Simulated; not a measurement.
# The cluster B₆H₂: single points with varied inputs

How do the results and run time of the cluster B₆H₂ respond when the settings are drawn wide?

The runs use an electronic-structure code, Gaussian basis; the settings change from run to run.

1 further run of the same task is left out (it didn't finish). Runs told in other sessions of the task aren't counted.

### 1 The geometry

An earlier PBE0-D4/def2-SVP relaxation fixed the geometry.

8 atoms, charge 0, spin multiplicity 1.

Atoms are counted from 1 here; the program's logs count them from 0.

Bond lengths: B1–B2 1.690 Å, B1–B5 1.617 Å, B1–H7 1.195 Å, B2–B4 1.563 Å, B2–B5 1.758 Å, B2–B6 1.755 Å, B3–B4 1.617 Å, B3–B6 1.690 Å, B3–H8 1.195 Å, B4–B6 1.758 Å, B5–B6 1.563 Å. Angles: B2–B1–B5 64.2°, B2–B1–H7 141.6°, B5–B1–H7 154.2°, B1–B2–B4 172.4°, B1–B2–B5 55.9°, B1–B2–B6 108.7°, B4–B2–B5 116.5°, B4–B2–B6 63.7°, B5–B2–B6 52.8°, B4–B3–B6 64.2°, B4–B3–H8 154.2°, B6–B3–H8 141.6°, B2–B4–B3 123.4°, B2–B4–B6 63.5°, B3–B4–B6 59.9°, B1–B5–B2 59.9°, B1–B5–B6 123.4°, B2–B5–B6 63.5° and more.

### 2 wB97M-V/6-31G*

This run has multiplicity 3, a grid of angular degree 23.

File in.yaml:

```yaml
crystal:
  periodic: [false, false, false]
  atoms:
    - {symbol: B, position_ang: [1.067577, 1.112881, 1.483485]}
    - {symbol: B, position_ang: [0.125745, 0.862565, 0.102461]}
    - {symbol: B, position_ang: [-1.067686, -1.112871, -1.483432]}
    - {symbol: B, position_ang: [-0.729737, 0.428499, -1.132031]}
    - {symbol: B, position_ang: [0.729519, -0.428483, 1.132182]}
    - {symbol: B, position_ang: [-0.125325, -0.862576, -0.102756]}
    - {symbol: H, position_ang: [1.561953, 1.984361, 2.134104]}
    - {symbol: H, position_ang: [-1.562056, -1.984376, -2.134012]}
basis:
  gaussian: {orbitals: "6-31G*", final_grid: {core_spheres: 8, valence_spheres: 7, degree: 23}}
magnetization: {spin_polarized: true, initial_magnetization: 2}
hamiltonian: {xc: {name: wB97M-V}}
output: {forces: true}
```

Command:

```bash
> dft run in.yaml --threads 4 --pin off --events-out ev --progress --plain --max-ram 3916MiB
```

Standard output, shortened:

```text
Functional definition: wB97M-V
  name "wB97M-V"
  cite "Mardirossian & Head-Gordon, J. Chem. Phys. 144, 214110 (2016) doi:10.1063/1.4952647"
  cite "Becke, J. Chem. Phys. 107, 8554 (1997) doi:10.1063/1.475007"
  cite "Vydrov & Van Voorhis, J. Chem. Phys. 133, 244103 (2010) doi:10.1063/1.3521275"
  # Of w^i u^j: cxij and so on, Table III.
[...]
  gx(w, u) = 1 - cx + cx01*u + cx10*w
  gss(w, u) = css00 + css04*u^4 + css10*w + css20*w^2 + css43*w^4*u^3
  gos(w, u) = cos00 + cos10*w + (cos20 + cos21*u)*w^2 + (cos60 + cos61*u)*w^6
[...]
      + integral(e_c_pw_mod_opposite_spin*gos(b97_w_opposite, b97_u_opposite)) + vv10(b, c)
904 factors; integrals over basis functions are off by at most 1.1e-3 eV
248 factors; integrals over basis functions are off by at most 3.2e-6 eV
[...]
mean field -4081.71214825 eV, -150.0001547643 hartree, gradient 7.8e-7 eV, S^2 2.014192; 6 other end points of the search recorded, 0 dependent functions left out
[...]
reference -4081.71218680 eV, -150.0001561809 hartree; 17, 15 occupied and 77, 79 virtual orbitals, 904 factors
Total energy: -4081.71218680 eV, -150.0001561809 hartree
Atom 0 at     1.067577     1.112881     1.483485 Å, force    -0.101535    -1.820579     0.029160 eV/Å
Atom 1 at     0.125745     0.862565     0.102461 Å, force     1.061210     0.570547     1.525954 eV/Å
Atom 2 at    -1.067686    -1.112871    -1.483432 Å, force     0.101646     1.820930    -0.029226 eV/Å
Atom 3 at    -0.729737     0.428499    -1.132031 Å, force    -1.054411    -2.636473    -1.312363 eV/Å
Atom 4 at     0.729519    -0.428483     1.132182 Å, force     1.055122     2.635990     1.311375 eV/Å
Atom 5 at    -0.125325    -0.862576    -0.102756 Å, force    -1.061954    -0.570343    -1.524842 eV/Å
Atom 6 at     1.561953     1.984361     2.134104 Å, force    -0.242400    -0.116197    -0.348757 eV/Å
Atom 7 at    -1.562056    -1.984376    -2.134012 Å, force     0.242321     0.116124     0.348700 eV/Å
Dipole moment:     0.000091    -0.000038    -0.000048 e Å
```

It took 9.5 s on 4 threads of Arm Neoverse V2, shared host.

Largest force 3.128 eV/Å, dipole 0.00 D, ⟨S²⟩ 2.014.

### 3 HSE06/def2-SVPD

Set apart from the defaults: charge +1, multiplicity 2, D3(BJ) dispersion.

Changes to in.yaml since step 2:

```diff
@@ -12,5 +12,7 @@
 basis:
-  gaussian: {orbitals: "6-31G*", final_grid: {core_spheres: 8, valence_spheres: 7, degree: 23}}
-magnetization: {spin_polarized: true, initial_magnetization: 2}
-hamiltonian: {xc: {name: wB97M-V}}
+  gaussian: {orbitals: def2-SVPD}
+total_charge: 1
+magnetization: {spin_polarized: true, initial_magnetization: 1}
+hamiltonian: {xc: {name: HSE06}, dispersion: d3bj}
+scf: {omitted_lower_state_checks: [starts]}
 output: {forces: true}
```

The command is unchanged.

Standard output, shortened:

```text
Functional definition: HSE06
  name "HSE06"
  cite "Heyd, Scuseria & Ernzerhof, J. Chem. Phys. 118, 8207 (2003) doi:10.1063/1.1564060"
  cite "Krukau, Vydrov, Izmaylov & Scuseria, J. Chem. Phys. 125, 224106 (2006) doi:10.1063/1.2404663"
  cite "Heyd & Scuseria, J. Chem. Phys. 120, 7274 (2004) doi:10.1063/1.1668634"
  cite "Ernzerhof & Perdew, J. Chem. Phys. 109, 3313 (1998) doi:10.1063/1.476928"
  cite "Perdew, Burke & Ernzerhof, Phys. Rev. Lett. 77, 3865 (1996) doi:10.1103/PhysRevLett.77.3865"
  parent pbe
[...]
  # The whole range is PBE's own exchange, as in plane waves. The composition of these papers is wPBEh.
[...]
1082 factors; their error is unknown
151 factors; integrals over basis functions are off by at most 4.6e-7 eV
[...]
mean field -4066.87965322 eV, -149.4550706259 hartree, gradient 9.9e-6 eV, S^2 0.756776; 0 other end points of the search recorded, 0 dependent functions left out
[...]
reference -4066.87970591 eV, -149.4550725622 hartree; 16, 15 occupied and 120, 121 virtual orbitals, 1082 factors
Total energy: -4067.00157351 eV, -149.4595511137 hartree
Atom 0 at     1.067577     1.112881     1.483485 Å, force     0.437575    -0.545002     0.708843 eV/Å
Atom 1 at     0.125745     0.862565     0.102461 Å, force     0.343210     0.729695     0.437704 eV/Å
Atom 2 at    -1.067686    -1.112871    -1.483432 Å, force    -0.437958     0.545400    -0.708441 eV/Å
Atom 3 at    -0.729737     0.428499    -1.132031 Å, force    -0.749306    -0.839517    -1.034024 eV/Å
Atom 4 at     0.729519    -0.428483     1.132182 Å, force     0.748707     0.839218     1.033825 eV/Å
Atom 5 at    -0.125325    -0.862576    -0.102756 Å, force    -0.342314    -0.729713    -0.437724 eV/Å
Atom 6 at     1.561953     1.984361     2.134104 Å, force    -0.134436     0.046747    -0.205180 eV/Å
Atom 7 at    -1.562056    -1.984376    -2.134012 Å, force     0.134523    -0.046827     0.204998 eV/Å
Dipole moment:     0.000055    -0.000028    -0.000024 e Å
Checks for a lower state left out: starts
```

Run time: 3.5 s. Hardware: 4 threads of Arm Neoverse V2, shared host.

Largest force 1.528 eV/Å, ⟨S²⟩ 0.757.

### 4 wB97M-V/cc-pVTZ

Set apart from the defaults: atoms shaken by 0.03 Å.

File in.yaml:

```yaml
crystal:
  periodic: [false, false, false]
  atoms:
    - {symbol: B, position_ang: [1.057898, 1.120920, 1.518647]}
    - {symbol: B, position_ang: [0.132526, 0.839374, 0.118826]}
    - {symbol: B, position_ang: [-1.076822, -1.091035, -1.506603]}
    - {symbol: B, position_ang: [-0.723270, 0.397280, -1.150809]}
    - {symbol: B, position_ang: [0.714428, -0.407460, 1.118746]}
    - {symbol: B, position_ang: [-0.141143, -0.855627, -0.114839]}
    - {symbol: H, position_ang: [1.576067, 2.008296, 2.102621]}
    - {symbol: H, position_ang: [-1.562181, -2.016741, -2.132218]}
basis:
  gaussian: {orbitals: cc-pVTZ}
hamiltonian: {xc: {name: wB97M-V}}
scf: {omitted_lower_state_checks: [starts]}
output: {forces: true}
```

Launched as before.

Standard output, shortened:

```text
Functional definition: wB97M-V
  name "wB97M-V"
  cite "Mardirossian & Head-Gordon, J. Chem. Phys. 144, 214110 (2016) doi:10.1063/1.4952647"
  cite "Becke, J. Chem. Phys. 107, 8554 (1997) doi:10.1063/1.475007"
  cite "Vydrov & Van Voorhis, J. Chem. Phys. 133, 244103 (2010) doi:10.1063/1.3521275"
  # Of w^i u^j: cxij and so on, Table III.
[...]
  gx(w, u) = 1 - cx + cx01*u + cx10*w
  gss(w, u) = css00 + css04*u^4 + css10*w + css20*w^2 + css43*w^4*u^3
  gos(w, u) = cos00 + cos10*w + (cos20 + cos21*u)*w^2 + (cos60 + cos61*u)*w^6
[...]
      + integral(e_c_pw_mod_opposite_spin*gos(b97_w_opposite, b97_u_opposite)) + vv10(b, c)
[...]
1392 factors; their error is unknown
276 factors; integrals over basis functions are off by at most 7.0e-6 eV
[...]
reference -4084.04103747 eV, -150.0857398644 hartree; 16, 16 occupied and 192, 192 virtual orbitals, 1392 factors
Total energy: -4084.04103747 eV, -150.0857398644 hartree
Atom 0 at     1.057898     1.120920     1.518647 Å, force    -0.070671    -0.390483    -0.511559 eV/Å
Atom 1 at     0.132526     0.839374     0.118826 Å, force    -0.971446     0.125882    -1.380801 eV/Å
Atom 2 at    -1.076822    -1.091035    -1.506603 Å, force    -0.386451    -1.322412    -0.522808 eV/Å
Atom 3 at    -0.723270     0.397280    -1.150809 Å, force     0.774134     1.115510     1.117540 eV/Å
Atom 4 at     0.714428    -0.407460     1.118746 Å, force    -0.202005    -0.362967    -0.038130 eV/Å
Atom 5 at    -0.141143    -0.855627    -0.114839 Å, force     0.630833     0.208438     0.838164 eV/Å
Atom 6 at     1.576067     2.008296     2.102621 Å, force    -0.164743    -0.221476    -0.037022 eV/Å
Atom 7 at    -1.562181    -2.016741    -2.132218 Å, force     0.390348     0.847509     0.534616 eV/Å
Dipole moment:    -0.007549     0.024800     0.000849 e Å
Checks for a lower state left out: starts
```

Run time: 10 s. Hardware: 4 threads of Arm Neoverse V2, shared host; peak memory 0.67 GiB.

Largest force 1.759 eV/Å, dipole 0.12 D.

### 5 r2SCANh/def2-TZVP

This run has charge +1, multiplicity 2, the search for lower states set to off.

File in.yaml:

```yaml
crystal:
  periodic: [false, false, false]
  atoms:
    - {symbol: B, position_ang: [1.067577, 1.112881, 1.483485]}
    - {symbol: B, position_ang: [0.125745, 0.862565, 0.102461]}
    - {symbol: B, position_ang: [-1.067686, -1.112871, -1.483432]}
    - {symbol: B, position_ang: [-0.729737, 0.428499, -1.132031]}
    - {symbol: B, position_ang: [0.729519, -0.428483, 1.132182]}
    - {symbol: B, position_ang: [-0.125325, -0.862576, -0.102756]}
    - {symbol: H, position_ang: [1.561953, 1.984361, 2.134104]}
    - {symbol: H, position_ang: [-1.562056, -1.984376, -2.134012]}
basis:
  gaussian: {orbitals: def2-TZVP}
total_charge: 1
magnetization: {spin_polarized: true, initial_magnetization: 1}
hamiltonian: {xc: {name: r2SCANh}}
scf: {lower_state_search: off}
```

Same command.

Standard output, shortened:

```text
Functional definition: r2SCANh
  name "r2SCANh"
  cite "Bursch, Neugebauer, Ehlert & Grimme, J. Chem. Phys. 156, 134105 (2022) doi:10.1063/5.0086040"
  cite "Furness, Kaplan, Ning, Perdew & Sun, J. Phys. Chem. Lett. 11, 8208 (2020) doi:10.1021/acs.jpclett.0c02405"
  cite "Furness, Kaplan, Ning, Perdew & Sun, J. Phys. Chem. Lett. 11, 9248 (2020) doi:10.1021/acs.jpclett.0c03077"
  parent r2scan
[...]
1102 factors; their error is unknown
[...]
mean field -4074.36065906 eV, -149.7299925197 hartree, gradient 2.7e-6 eV, S^2 0.760638; 0 other end points of the search recorded, 0 dependent functions left out
reference -4074.36067848 eV, -149.7299932332 hartree; 16, 15 occupied and 182, 183 virtual orbitals, 1102 factors
Total energy: -4074.36067848 eV, -149.7299932332 hartree
Checks for a lower state left out: stability, starts, cluster_reference, orbital_swaps, neighbouring_geometries, increment
```

Wall time 6 s (4 threads of Arm Neoverse V2, shared host).

⟨S²⟩ 0.761.

### 6 The runs in one table

| level | charge | multiplicity | geometry | functions | energy (eV) | time |
| --- | --- | --- | --- | --- | --- | --- |
| wB97M-V/6-31G* | 0 | 3 | relaxed | 94 | -4081.712 | 9.5 s |
| HSE06/def2-SVPD | 1 | 2 | relaxed | 136 | -4067.002 | 3.5 s |
| wB97M-V/cc-pVTZ | 0 | 1 | shaken | 208 | -4084.041 | 10 s |
| r2SCANh/def2-TZVP | 1 | 2 | relaxed | 198 | -4074.361 | 6 s |

### 7 What came out

| quantity | value |
| --- | --- |
| runs | 4 |
| quickest | HSE06/def2-SVPD, 3.5 s |
| slowest | wB97M-V/cc-pVTZ, 10 s |

What this shows: The runs differ in state or geometry as well as level, so their energies can't be set against each other. Run time spans a factor of 3, from HSE06/def2-SVPD to wB97M-V/cc-pVTZ. The jobs differ in tasks and options as well as level.
